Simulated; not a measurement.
# LuInCo4 (F-43m): from the first guess to the electronic structure

Aim: bring LuInCo4 (F-43m) to zero pressure, then compute its bands, density of states and charges.

Method: DFT LDA, scalar-relativistic, plane waves, PAW.

**What was measured.**

From “Unusual strong ferromagnetism in site-ordered cubic Laves phase compound LuInCo4 with Co-pyrochlore lattice”, 2024, arxiv:2408.12166, for a powder of LuInCo4 at 300 K: lattice constant a 7.03874 ± 0.00001 Å.

The results are compared with them further down.

**1. The starting structure**

Symmetry: F-43m, No. 216, cubic system. The conventional cell has a = 7.014 Å, b = 7.014 Å, c = 7.014 Å, α = 90.00°, β = 90.00°, γ = 90.00°. Around Lu (site symmetry -43m) lie 12 Co at 2.91 Å and 4 In at 3.04 Å. In (site symmetry -43m) has 12 Co at 2.91 Å and 4 Lu at 3.04 Å as nearest neighbours. Around Co (site symmetry 3m) lie 6 Co at 2.47 to 2.48 Å.

As a file:

```xyz
6
Lattice="0.0000 3.5068 3.5068 3.5068 0.0000 3.5068 3.5068 3.5068 0.0000" Properties=species:S:1:pos:R:3 pbc="T T T"
Lu    5.2603    5.2603    5.2603
In    0.0000    0.0000    0.0000
Co    4.3852    2.6285    4.3852
Co    2.6285    2.6285    2.6285
Co    2.6285    4.3852    4.3852
Co    4.3852    4.3852    2.6285
```

Starting moments: Co 1.50 μB.

**2. Full relaxation**

Input file input.yaml:

```yaml
crystal:
  lattice:
    - [0.0, 3.506846, 3.506846]
    - [3.506846, 0.0, 3.506846]
    - [3.506846, 3.506846, 0.0]
  atoms:
    - { symbol: Lu, position: [0.75, 0.75, 0.75] }
    - { symbol: In, position: [0.0, 0.0, 0.0] }
    - { symbol: Co, position: [0.374762, 0.875714, 0.374762], spin: 1.5 }
    - { symbol: Co, position: [0.374762, 0.374762, 0.374762], spin: 1.5 }
    - { symbol: Co, position: [0.875714, 0.374762, 0.374762], spin: 1.5 }
    - { symbol: Co, position: [0.374762, 0.374762, 0.875714], spin: 1.5 }
basis:
  ecutwfc: 420
  ecutrho_ratio: 4
kpoints:
  mp_grid: { grid: [10, 10, 10] }
hamiltonian:
  xc: lda
scf:
  occupations: { method: gaussian, width: 0.05 }
output:
  forces: true
  stress: true
  eigenvalues: true
  populations: true
magnetization:
  spin_polarized: true
relax:
  f_tol: 0.01
  max_steps: 60
  cell: { stress_tol: 0.04 }
```

Command:

```bash
$ dft run input.yaml --threads 2 --pin off --max-ram 5120MiB --backend cpu --events-out ev --progress --plain --runs-dir out
```

The log of the run, cut to the lines that bear on the results:

```text
Warning: RAYON_NUM_THREADS=2 ignored (pool sized by the plan → 2); use --threads N
Lu: projections on atomic orbitals take those of the free atom [Kr 4d10] 4f14 5s2 5p6 5d1 6s2, of charge +0.00 (hamiltonian.pseudopotentials.projection_atoms); the dataset's partial waves leave at most 5.1e-5 of an orbital's norm unspanned inside its sphere
[...]
Pseudopotentials: kind: paw
Pseudopotential: Lu, paw, valence charge 25, recommended cutoff 420 eV (normal), Lu.paw
Pseudopotential: In, paw, valence charge 13, recommended cutoff 420 eV (normal), In.paw
Pseudopotential: Co, paw, valence charge 17, recommended cutoff 420 eV (normal), Co.paw
Functional definition: SPW92
[...]
Crystal: 6 atoms, lattice volume = 86.254 Å³
Basis set: ecut = 420 eV, 1687 PW (Γ)
Bands: 68, of which v1, the nominal top of the filled ones, is band 53 counted from 1 (52 counted from 0)
Symmetry: 24 space group operations
Space group: F-43m (ITA 216), of the structure as read, at distance tolerance 4.4e-5 Å
Magnetic group: BNS 216.74 (UNI 1576), of the structure as read, at distance tolerance 4.4e-5 Å
k-points: 47 of 1000 (time reversal used)
[...]
Starting moments: Σ|m| = 6 μB on 4 of 6 sites
[...]
SCF iter   1: F=—  HF=-40205.246298 eV  |F-HF|=—  |Δ(HF+E_count)|=         —  Δρ=1.05e-1 (↑7.51e-2 ↓1.05e-1)  dr2=1.97e1  dr2_m=2.69e-1  M=5.726 μB ∫|m|=6.250 μB  β_m=0.30  ethr=3.10e-3  ⟨swp⟩=5.1  Hψ=27681  notcnv=0  defer=8
[...]
  atom   5  Co     0.00003299    -0.00003299    -0.00003299
  atom   6  Co    -0.00003299    -0.00003299     0.00003299
[...]
--- Stress (GPa, compression-positive) ---
       -0.000536       0.000000       0.000000
        0.000000      -0.000536      -0.000000
        0.000000      -0.000000      -0.000536
  P = ⅓ Tr σ = -0.0005 GPa (-0.005 kbar)
--- Band table (eV; the first three rows and the last of 94) ---
[...]
--- Relaxed structure (5 steps of the walk, 5 accepted, 2 SCFs on fresh bases) ---
  F+E_penalty+E_count = -40202.55787654 eV   max|allowed force component| = 3.299e-5 eV/Å   (the final SCF, on the basis selected at the relaxed cell)
  cell:  # Å, volume = 77.8509 Å³
    - [-2.2483417594866465e-33, 3.3890486346564503, 3.3890486346564503]
    - [3.3890486346564503, -1.2741955992780663e-35, 3.3890486346564503]
    - [3.3890486346564503, 3.3890486346564503, -4.210055301602579e-33]
  atoms:
    - { symbol: Lu, position: [0.75, 0.75, 0.75] }
    - { symbol: In, position: [5.796887212646808e-21, 1.739066163791781e-20, -1.5780415189971088e-20] }
    - { symbol: Co, position: [0.37435501702103996, 0.8769349489368796, 0.37435501702104] }
    - { symbol: Co, position: [0.37435501702103996, 0.37435501702103996, 0.37435501702103996] }
    - { symbol: Co, position: [0.8769349489368796, 0.37435501702103996, 0.37435501702104] }
    - { symbol: Co, position: [0.37435501702103996, 0.37435501702103996, 0.8769349489368796] }
--- Löwdin populations: 6 sites ---
  site symbol       q [e]    m [muB]
     0     Lu     25.3220    -0.1569
     1     In     13.4473    -0.0665
     2     Co     16.6454     0.8029
     3     Co     16.6454     0.8029
     4     Co     16.6454     0.8029
     5     Co     16.6454     0.8029
  spilling = 0.006122 (of n_electrons = 106.000000)
```

It took 3.1 min on 2 threads of Intel Xeon 6975P-C (Granite Rapids), shared host; peak memory 0.76 GiB.

Relaxation path:

| step | energy from step 1 (meV/atom) | largest force component (eV/Å) | pressure (GPa) | volume (Å³/atom) |
| --- | --- | --- | --- | --- |
| 1 | 0.0 | 0.023 | -13.45 | 14.376 |
| 2 | -66.5 | 0.061 | -0.93 | 13.051 |
| 3 | -66.9 | 0.028 | 0.33 | 12.961 |
| 4 | -66.9 | 0.001 | 0.00 | 12.984 |
| 5 | -66.0 | 0.001 | -0.12 | 12.984 |
| 6 | -66.0 | 0.000 | 0.00 | 12.975 |
| 7 | -66.0 | 0.000 | 0.00 | 12.975 |

Step 1 is the start. Step 5 repeats a cell on a basis chosen anew, so the energy can jump there without a move. Step 7 repeats the geometry before it on a plane-wave basis chosen anew for the final cell, which leaves the energy as it was.

Read off: volume 12.975 Å³/atom, pressure 0.00 GPa, a metal on this mesh, moments in the atoms' spheres Lu -0.07; Co 0.80 μB.

**3. Full relaxation once more, on the mesh of the new cell**

Input file input.yaml:

```yaml
crystal:
  lattice:
    - [0.0, 3.3890486347, 3.3890486347]
    - [3.3890486347, 0.0, 3.3890486347]
    - [3.3890486347, 3.3890486347, 0.0]
  atoms:
    - { symbol: Lu, position: [0.75, 0.75, 0.75] }
    - { symbol: In, position: [0.0, 0.0, 0.0] }
    - { symbol: Co, position: [0.374355017, 0.8769349489, 0.374355017], spin: 0.87 }
    - { symbol: Co, position: [0.374355017, 0.374355017, 0.374355017], spin: 0.87 }
    - { symbol: Co, position: [0.8769349489, 0.374355017, 0.374355017], spin: 0.87 }
    - { symbol: Co, position: [0.374355017, 0.374355017, 0.8769349489], spin: 0.87 }
basis:
  ecutwfc: 420
  ecutrho_ratio: 4
kpoints:
  mp_grid: { grid: [10, 10, 10] }
hamiltonian:
  xc: lda
scf:
  occupations: { method: gaussian, width: 0.05 }
output:
  forces: true
  stress: true
  eigenvalues: true
  populations: true
magnetization:
  spin_polarized: true
relax:
  f_tol: 0.01
  max_steps: 30
  cell: { stress_tol: 0.04 }
```

Command:

```bash
$ dft run input.yaml --threads 2 --pin off --max-ram 5120MiB --backend cpu --events-out ev --progress --plain --runs-dir out
```

The log of the run, cut to the lines that bear on the results:

```text
Warning: RAYON_NUM_THREADS=2 ignored (pool sized by the plan → 2); use --threads N
Lu: projections on atomic orbitals take those of the free atom [Kr 4d10] 4f14 5s2 5p6 5d1 6s2, of charge +0.00 (hamiltonian.pseudopotentials.projection_atoms); the dataset's partial waves leave at most 5.1e-5 of an orbital's norm unspanned inside its sphere
[...]
[... 5 set-up lines as earlier in the session ...]
[...]
Crystal: 6 atoms, lattice volume = 77.851 Å³
Basis set: ecut = 420 eV, 1471 PW (Γ)
Bands: 66, of which v1, the nominal top of the filled ones, is band 53 counted from 1 (52 counted from 0)
[... 1 set-up line as earlier in the session ...]
[...]
  cell:  # Å, volume = 77.8509 Å³
    - [0.0, 3.3890486347, 3.3890486347]
    - [3.3890486347, 0.0, 3.3890486347]
    - [3.3890486347, 3.3890486347, 0.0]
  atoms:
    - { symbol: Lu, position: [0.7499999999999999, 0.7499999999999999, 0.7499999999999999] }
    - { symbol: In, position: [1.1564823175332829e-17, 1.1564823175332829e-17, 1.1564823175332829e-17] }
    - { symbol: Co, position: [0.37435501702499996, 0.8769349489250001, 0.37435501702499996] }
    - { symbol: Co, position: [0.37435501702499996, 0.37435501702499996, 0.37435501702499996] }
    - { symbol: Co, position: [0.8769349489250001, 0.37435501702499996, 0.37435501702499996] }
    - { symbol: Co, position: [0.37435501702499996, 0.37435501702499996, 0.8769349489250001] }
--- Löwdin populations: 6 sites ---
  site symbol       q [e]    m [muB]
     0     Lu     25.3220    -0.1569
     1     In     13.4473    -0.0665
     2     Co     16.6454     0.8029
     3     Co     16.6454     0.8029
     4     Co     16.6454     0.8029
     5     Co     16.6454     0.8029
  spilling = 0.006122 (of n_electrons = 106.000000)
```

Run time: 52 s. Hardware: 2 threads of Intel Xeon 6975P-C (Granite Rapids), shared host; peak memory 0.71 GiB.

How the relaxation went:

| step | energy from step 1 (meV/atom) | largest force component (eV/Å) | pressure (GPa) | volume (Å³/atom) |
| --- | --- | --- | --- | --- |
| 1 | 0.0 | 0.000 | 0.00 | 12.975 |
| 2 | 0.0 | 0.000 | 0.00 | 12.975 |

Step 1 is the start. Step 2 repeats the geometry before it on a plane-wave basis chosen anew for the final cell, which leaves the energy as it was. The run keeps the 24 symmetry operations that it found, so it can't reach a distortion that breaks them.

In short: volume 12.975 Å³/atom, pressure 0.00 GPa, no gap, moments in the atoms' spheres Lu -0.07; Co 0.80 μB.

**4. The cell, before and after**

The cell before and after:

| cell as typed | before | after | change |
| --- | --- | --- | --- |
| a (Å) | 4.959 | 4.793 | -3.4 % |
| b (Å) | 4.959 | 4.793 | -3.4 % |
| c (Å) | 4.959 | 4.793 | -3.4 % |
| volume (Å³/atom) | 14.376 | 12.975 | -9.7 % |
| shortest distance (Å) | 2.475 | 2.384 | -3.7 % |
| space group | F-43m | F-43m | same |

(Continued in part 2 of 2.)
